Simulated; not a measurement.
Geometry optimisation, DFT PBEsol, scalar-relativistic, plane waves, PAW.

Input file:

```yaml
crystal:
  lattice:
    - [5.4631, 0.0, 0.0]
    - [0.0, 5.4631, 0.0]
    - [0.0, 0.0, 17.097325]
  atoms:
    - { symbol: Ca, position: [0.0, 0.0, 0.0584887] }
    - { symbol: F, position: [0.25, 0.75, 0.2981358] }
    - { symbol: F, position: [0.25, 0.25, 0.2981358] }
    - { symbol: Ca, position: [0.0, 0.5, 0.2182534] }
    - { symbol: F, position: [0.25, 0.25, 0.1383711] }
    - { symbol: F, position: [0.25, 0.75, 0.1383711] }
    - { symbol: Ca, position: [0.5, 0.0, 0.2182534] }
    - { symbol: F, position: [0.75, 0.75, 0.1383711] }
    - { symbol: F, position: [0.75, 0.25, 0.1383711] }
    - { symbol: Ca, position: [0.5, 0.5, 0.0584887] }
    - { symbol: F, position: [0.75, 0.25, 0.2981358] }
    - { symbol: F, position: [0.75, 0.75, 0.2981358] }
    - { symbol: B, position: [0.4300571, 0.9181226, 0.369492], spin: 1.0 }
magnetization:
  spin_polarized: true
basis:
  ecutwfc: 420.0
kpoints:
  mp_grid: { grid: [2, 2, 1] }
hamiltonian:
  xc: pbesol
  pseudopotentials: { kind: paw, paw: { folder: soft_1 } }
scf:
  occupations: { method: fermi_dirac, width: 0.02 }
  lower_state_search: "off"
relax:
  f_tol: 0.08
  max_steps: 25
  adjacent_minimum: "off"
  constraints: [{ sites: [0, 9] }]
```

Command:

```bash
$ dft run input.yaml --threads 2 --pin off --max-ram 5120MiB --backend cpu --events-out ev --progress --plain --runs-dir out
```

Problem. Where does it end, and by what steps?

Solution. The run ended unconverged. Limits of this set-up: coarse k mesh, thin slab, slab without dipole correction, PAW files made for another functional. After 24 steps the energy has fallen by 6.369 eV; F11 moved furthest, 2.35 Å. Parted: F2–Ca4 (2.37 → 3.18 Å), Ca4–F5 (2.37 → 4.08 Å), Ca7–F9 (2.37 → 3.91 Å). Joined: Ca1–F3 (4.53 → 2.56 Å), Ca4–B13 (4.17 → 2.96 Å), Ca10–F11 (4.53 → 2.26 Å), F12–B13 (2.32 → 1.57 Å).

```tsv
step	energy less start (eV)	largest force component (eV/Å)	accepted
0	0.0000	3.192	yes
1	-2.1794	2.140	yes
2	-3.6210	0.929	yes
3	-4.1028	1.853	yes
4	-4.3604	1.084	yes
5	-4.4991	0.627	yes
6	-4.5845	0.123	yes
7	-4.6340	0.408	yes
8	-4.7040	0.392	yes
9	-4.7845	0.467	yes
10	-4.9026	0.312	yes
11	-5.0289	0.215	yes
12	-5.1624	0.214	yes
13	-5.3070	0.189	yes
14	-5.4381	0.193	yes
15	-5.5463	0.268	yes
16	-5.6398	0.350	yes
17	-5.7411	0.309	yes
18	-5.8685	0.372	yes
19	-5.9782	0.353	yes
20	-6.0776	0.406	yes
21	-6.1558	0.298	yes
22	-6.2410	0.544	yes
23	-6.3694	0.556	yes
24	-6.3406	1.360	no
```

```xyz
13
Lattice="5.4631 0.0000 0.0000 0.0000 5.4631 0.0000 0.0000 0.0000 17.0973" Properties=species:S:1:pos:R:3
Ca 0.000 0.000 1.000
F 1.724 3.686 5.673
F 0.311 0.754 3.425
Ca -0.441 2.804 3.520
F 2.069 0.664 1.115
F 1.167 3.876 2.359
Ca 2.393 0.021 3.444
F 3.903 4.374 2.131
F 4.813 2.054 1.141
Ca 2.732 2.732 1.000
F 3.002 2.065 3.139
F 3.697 4.199 4.862
B 2.906 3.052 5.577
```

Time of the run: 5.6 min on 2 threads of Arm Neoverse V1, on a shared host, peak memory 0.86 GiB.
